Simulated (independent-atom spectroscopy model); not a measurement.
**CfPt5: spectra and optical constants from atomic data**

Aim: from the formula and density of CfPt5, work out its photoelectron survey, its attenuation of X-rays, its fluorescence spectrum and its electron mean free paths.

Method: independent atoms, textbook formulas over atomic cross sections; no chemical shifts or fine structure; level and line energies, yields and scattering factors come from tables; computed with independent-atom spectroscopy model, version 2.

## (1) Composition and density

| Item | Value |
| --- | --- |
| formula | CfPt5 |
| density | 19.186 g/cm³ (from a deposited cell) |
| molar mass | 1226.50 g/mol |
| atoms per volume | 56.5 per nm³ |

```
element  atoms (%)  mass (%)
     Cf       16.7      20.5
     Pt       83.3      79.5
```

## (2) Photoelectron survey

Model: photoelectron survey: area = atoms x Dirac-Hartree-Slater cross section x dipole angular factor (unpolarised) x TPP-2M path with the stated gap; tabulated elemental binding energies, no chemical shifts, flat transmission; full shells over 14 eV, above 150 eV kinetic energy and 1 percent.

Input values:

```json
{
  "elements": ["Cf", "Pt"],
  "counts": [1, 5],
  "density": 19.186,
  "photon_energy": 1486.7,
  "source_analyser_angle": 54.7,
  "valence_electrons": 62,
  "tpp_gap_parameter": 0.0
}
```

Units: density in g/cm³, photon_energy in eV, source_analyser_angle in degrees, tpp_gap_parameter in eV.

The script writes no log. Its result record:

```text
{
  "status": "converged",
  "peak_element": ["Pt", "Pt", "Pt", "Pt", "Pt", "Cf", "Cf", "Cf", "Pt", "Pt", "Cf", "Cf", "Pt", "Cf", "Cf", "Pt", "Pt", "Cf", "Cf"],
  "peak_orbital": ["5p3/2", "5p1/2", "4f7/2", "4f5/2", "5s", "5d5/2", "5d3/2", "5p3/2", "4d5/2", "4d3/2", "5p1/2", "5s", "4p3/2", "4f7/2", "4f5/2", "4p1/2", "4s", "4d5/2", "4d3/2"],
  "peak_binding [eV]": [51.7, 65.3, 71.2, 74.5, 101.7, 122.0, 137.0, 245.0, 314.6, 331.6, 341.0, 416.0, 519.4, 520.0, 538.0, 609.1, 725.4, 930.0, 991.0],
  "peak_area [% of strongest]": [10.608, 4.5034, 86.827, 68.185, 4.5687, 8.6725, 5.7979, 4.9658, 100.0, 67.96, 1.1594, 1.329, 44.669, 58.718, 45.571, 15.461, 12.623, 20.147, 11.908]
}
```

With kinetic energies (work function left out):

```
    peak  binding (eV)  kinetic (eV)  area (%)
Pt 5p3/2          51.7        1435.0      10.6
Pt 5p1/2          65.3        1421.4      4.50
Pt 4f7/2          71.2        1415.5      86.8
Pt 4f5/2          74.5        1412.2      68.2
   Pt 5s         101.7        1385.0      4.57
Cf 5d5/2         122.0        1364.7      8.67
Cf 5d3/2         137.0        1349.7      5.80
Cf 5p3/2         245.0        1241.7      4.97
Pt 4d5/2         314.6        1172.1       100
Pt 4d3/2         331.6        1155.1      68.0
Cf 5p1/2         341.0        1145.7      1.16
   Cf 5s         416.0        1070.7      1.33
Pt 4p3/2         519.4         967.3      44.7
Cf 4f7/2         520.0         966.7      58.7
Cf 4f5/2         538.0         948.7      45.6
Pt 4p1/2         609.1         877.6      15.5
   Pt 4s         725.4         761.3      12.6
Cf 4d5/2         930.0         556.7      20.1
Cf 4d3/2         991.0         495.7      11.9
```

Spectrum (XPS); heights are relative areas.

```
Pt 5p3/2 51.70      10.6 ###
Pt 5p1/2 65.30      4.50 #
Pt 4f7/2 71.20      86.8 ############################
Pt 4f5/2 74.50      68.2 ######################
   Pt 5s 101.7      4.57 #
Cf 5d5/2 122.0      8.67 ###
Cf 5d3/2 137.0      5.80 ##
Cf 5p3/2 245.0      4.97 ##
Pt 4d5/2 314.6       100 ################################
Pt 4d3/2 331.6      68.0 ######################
Cf 5p1/2 341.0      1.16 
   Cf 5s 416.0      1.33 
Pt 4p3/2 519.4      44.7 ##############
Cf 4f7/2 520.0      58.7 ###################
Cf 4f5/2 538.0      45.6 ###############
Pt 4p1/2 609.1      15.5 #####
   Pt 4s 725.4      12.6 ####
Cf 4d5/2 930.0      20.1 ######
Cf 4d3/2 991.0      11.9 ####
```
(% of the strongest)

## (3) Mass attenuation

Model: mass attenuation by the mixture rule over the Elam, Ravel and Sieber tables (photoabsorption, coherent and incoherent scattering); narrow-beam half-value layer.

Input values:

```json
{
  "elements": ["Cf", "Pt"],
  "counts": [1, 5],
  "density": 19.186,
  "photon_energy": [1.89, 5, 6.71, 11.7, 15, 50, 59.54, 80, 122.1, 150]
}
```

Units: density in g/cm³, photon_energy in keV.

The script writes no log. Its result record:

```text
{
  "status": "converged",
  "mass_attenuation [cm^2/g]": [1506.1, 698.92, 357.51, 179.83, 141.62, 8.3354, 5.3239, 7.8029, 2.7454, 2.0468],
  "half_value_layer [mm]": [0.00023987, 0.00051691, 0.0010105, 0.002009, 0.0025511, 0.043342, 0.06786, 0.0463, 0.13159, 0.17651],
  "photo_share [%]": [99.224, 98.815, 98.07, 97.577, 97.621, 90.94, 88.75, 94.732, 90.874, 90.151],
  "coherent_share [%]": [0.77516, 1.1816, 1.9204, 2.3946, 2.3372, 7.9153, 9.412, 3.9883, 5.5569, 5.1906],
  "incoherent_share [%]": [0.00056996, 0.0035952, 0.0092487, 0.028344, 0.042029, 1.1445, 1.8381, 1.2793, 3.5696, 4.6583]
}
```

Linear coefficient and transmission through 1 mm:

```
energy (keV)  μ/ρ (cm²/g)  μ (1/cm)  half-value layer (mm)  through 1 mm
       1.890         1510     28900               2.40e-04       < 1e-13
       5.000          699     13400               5.17e-04       < 1e-13
       6.710          358      6860                0.00101       < 1e-13
       11.70          180      3450                0.00201       < 1e-13
       15.00          142      2720                0.00255       < 1e-13
       50.00         8.34       160                 0.0433       1.1e-07
       59.54         5.32       102                 0.0679       3.7e-05
       80.00         7.80       150                 0.0463       3.2e-07
       122.1         2.75      52.7                  0.132        0.0052
       150.0         2.05      39.3                  0.177         0.020
```

## (4) X-ray fluorescence of a thick sample

Model: primary fluorescence of a thick sample under monochromatic X-rays (Sherman equation, cascade cross sections of xraylib); no secondary enhancement or detector response; lines over 1 keV and 0.3 percent, close pairs merged; depth is the 1/e depth of the way in and out.

Input values:

```json
{
  "elements": ["Cf", "Pt"],
  "counts": [1, 5],
  "density": 19.186,
  "photon_energy": 40.0,
  "incidence_angle": 30,
  "take_off_angle": 60
}
```

Units: density in g/cm³, photon_energy in keV, incidence_angle in degrees, take_off_angle in degrees.

The script writes no log. Its result record:

```text
{
  "status": "converged",
  "line_element": ["Pt", "Pt", "Cf", "Cf", "Pt", "Pt", "Pt", "Pt", "Pt", "Pt", "Pt", "Pt", "Pt", "Pt", "Cf", "Pt", "Pt", "Cf", "Cf", "Cf", "Cf", "Cf", "Cf", "Cf", "Cf", "Cf", "Cf", "Cf"],
  "line_name": ["Ma1+2", "Mb", "Ma1+2", "Mb", "Ll", "La2", "La1", "Ln", "Lb6", "Lb4", "Lb1", "Lb3", "Lb2+15", "Lg1", "Ll", "Lg2", "Lg3", "La2", "La1", "Lb6", "Ln", "Lb2+15", "Lb4", "Lb1", "Lb3", "Lg1", "Lg2", "Lg3"],
  "line_energy [keV]": [2.0498, 2.127, 3.7259, 3.946, 8.2662, 9.3623, 9.4427, 9.975, 10.84, 10.854, 11.071, 11.235, 11.248, 12.942, 13.146, 13.273, 13.361, 15.423, 15.66, 18.094, 18.347, 18.971, 19.665, 20.624, 20.894, 24.117, 24.39, 24.718],
  "line_intensity [% of strongest]": [2.3807, 1.1965, 3.4126, 2.9661, 4.1233, 11.139, 100.0, 1.9183, 1.7914, 14.566, 88.141, 18.353, 29.535, 13.607, 5.8313, 3.1913, 3.2385, 8.7097, 79.013, 2.095, 2.457, 28.162, 12.418, 96.076, 9.1698, 30.516, 4.6121, 4.0701],
  "line_depth [um]": [0.35026, 0.34688, 0.38235, 0.43646, 1.8706, 2.4585, 2.504, 2.8122, 3.3416, 3.3502, 3.4874, 3.5917, 3.6, 2.7584, 2.8552, 2.9159, 2.348, 2.8642, 2.9586, 3.976, 4.0856, 4.358, 4.6637, 4.6333, 4.7508, 6.1593, 6.2776, 6.4193]
}
```

Spectrum (XRF); heights are relative areas.

```
 Pt Mα1+2 2.050      2.38 #
    Pt Mβ 2.127      1.20 
 Cf Mα1+2 3.726      3.41 #
    Cf Mβ 3.946      2.97 #
    Pt Lℓ 8.266      4.12 #
   Pt Lα2 9.362      11.1 ####
   Pt Lα1 9.443       100 ################################
    Pt Lη 9.975      1.92 #
   Pt Lβ6 10.84      1.79 #
   Pt Lβ4 10.85      14.6 #####
   Pt Lβ1 11.07      88.1 ############################
   Pt Lβ3 11.24      18.4 ######
Pt Lβ2+15 11.25      29.5 #########
   Pt Lγ1 12.94      13.6 ####
    Cf Lℓ 13.15      5.83 ##
   Pt Lγ2 13.27      3.19 #
   Pt Lγ3 13.36      3.24 #
   Cf Lα2 15.42      8.71 ###
   Cf Lα1 15.66      79.0 #########################
   Cf Lβ6 18.09      2.09 #
    Cf Lη 18.35      2.46 #
Cf Lβ2+15 18.97      28.2 #########
   Cf Lβ4 19.66      12.4 ####
   Cf Lβ1 20.62      96.1 ###############################
   Cf Lβ3 20.89      9.17 ###
   Cf Lγ1 24.12      30.5 ##########
   Cf Lγ2 24.39      4.61 #
   Cf Lγ3 24.72      4.07 #
```
(% of the strongest)

## (5) How far electrons travel

Model: electron mean free paths: inelastic by TPP-2M with the stated gap parameter, elastic and transport from Dirac partial-wave cross sections of free atoms, attenuation length as the inelastic path times 1 - 0.738 albedo.

Input values:

```json
{
  "elements": ["Cf", "Pt"],
  "counts": [1, 5],
  "density": 19.186,
  "electron_energy": [100.0, 300.0, 1000.0, 1200.0, 1390.0, 1710.0, 3000.0, 5000.0],
  "valence_electrons": 62,
  "tpp_gap_parameter": 0.0
}
```

Units: density in g/cm³, electron_energy in eV, tpp_gap_parameter in eV.

The script writes no log. Its result record:

```text
{
  "status": "converged",
  "inelastic [nm]": [0.40448, 0.58645, 1.2803, 1.4624, 1.631, 1.907, 2.9516, 4.4468],
  "elastic [nm]": [0.19019, 0.35348, 0.64952, 0.70539, 0.75391, 0.82961, 1.0857, 1.4042],
  "transport [nm]": [0.83485, 1.6829, 2.5044, 2.937, 3.3394, 4.0848, 7.6393, 14.549],
  "albedo": [0.32637, 0.25843, 0.33829, 0.33241, 0.32814, 0.31826, 0.27869, 0.2341],
  "attenuation_length [nm]": [0.30706, 0.47461, 0.96068, 1.1036, 1.236, 1.4591, 2.3445, 3.6786],
  "plasmon_energy [eV]": 28.363
}
```

```
energy (eV)  inelastic (nm)  elastic (nm)  transport (nm)  3 × attenuation length (nm)
      100.0           0.404         0.190           0.835                        0.921
      300.0           0.586         0.353            1.68                         1.42
       1000            1.28         0.650            2.50                         2.88
       1200            1.46         0.705            2.94                         3.31
       1390            1.63         0.754            3.34                         3.71
       1710            1.91         0.830            4.08                         4.38
       3000            2.95          1.09            7.64                         7.03
       5000            4.45          1.40            14.5                         11.0
```

## (6) What came out

| quantity | value |
| --- | --- |
| strongest photoelectron peak | Pt 4d5/2, 314.6 eV |
| half-value layer at 1.890 and 150.0 keV | 2.40e-04 and 0.177 mm |
| strongest fluorescence line | Pt Lα1, 9.443 keV |
| depth of that line | 2.50 μm |
| inelastic path at 1000 eV | 1.28 nm |
| attenuation length there | 0.961 nm |
| free-electron plasmon energy | 28.4 eV |

In words: The strongest feature of the survey is Pt 4d5/2 at 314.6 eV. With 83 % of the atoms, Pt carries 72 % of the listed signal. Pt 4f7/2 follows closely at 87 %. Pt 4p3/2 and Cf 4f7/2 lie only 0.60 eV apart and may overlap. Up to 150.0 keV absorption outweighs Compton scattering. μ/ρ rises across an edge between 59.54 and 80 keV. In the fluorescence the strongest is Pt Lα1 at 9.443 keV; Pt gives 50 % of the summed signal with 83 % of the atoms. Cf Lβ1 follows closely at 96 %. Cf Lℓ and Pt Lγ2 lie only 130 eV apart and may overlap. At 1000 eV, 95 % of a signal at normal exit comes from the top 2.9 nm (three attenuation lengths). Above that the inelastic path grows about as energy to the power 0.77. Bonding is absent from the model, so shifts and fine structure near edges are missing.
